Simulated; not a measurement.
# PtI2: one candidate structure, part 2 of 2

Where does PtI2 go from the start given, structure listed in a database for this formula (P2_1/c, No. 14)?

DFT PBE, scalar-relativistic, plane waves, PAW. Earlier steps stand in the parts before.

## Step 5: Results

The summary covers parts 1 to 2. Changes of volume or cell count from the first structure of part 1.

Formation energies count from the elements, computed with the same settings in runs not shown here.

```
                          quantity                                                                       value
                              cell  a = 7.212 Å, b = 9.233 Å, c = 7.122 Å, α = 90.00°, β = 103.40°, γ = 90.00°
                       space group                                                             P2_1/c (No. 14)
                            volume                                                               38.45 Å³/atom
                   gap on the mesh                                                                     1.26 eV
formation energy from the elements                                                              -0.164 eV/atom
```

In words: The space group stayed P2_1/c, and from the first guess the volume went from 34.55 to 38.45 Å³/atom. With -0.16 eV/atom it lies under the elements, which doesn't yet make it stable against other compounds of them. These runs have no spin-orbit coupling; with I, Pt it would split and shift bands.

The gaps are Kohn-Sham values of a semilocal functional, not quasiparticle or optical gaps. Such gaps usually fall short of the measured ones; spin-orbit coupling, left out here, narrows gaps with I, so the two errors partly cancel.

Wall-clock times with 12 atoms in the input: PBE single point, 15 s; PBE cell relaxation (2 runs), 79 s to 4.5 min each. They ran on 4 threads of Intel Xeon Platinum 8259CL (Skylake/Cascade Lake). Launch command: `dft run input.yaml --threads 4 --pin off --max-ram 10240MiB --backend cpu --events-out ev --progress --plain --runs-dir out`. This isn't a like-for-like benchmark. The hosts were shared, so the times are rough. The program was a development build.
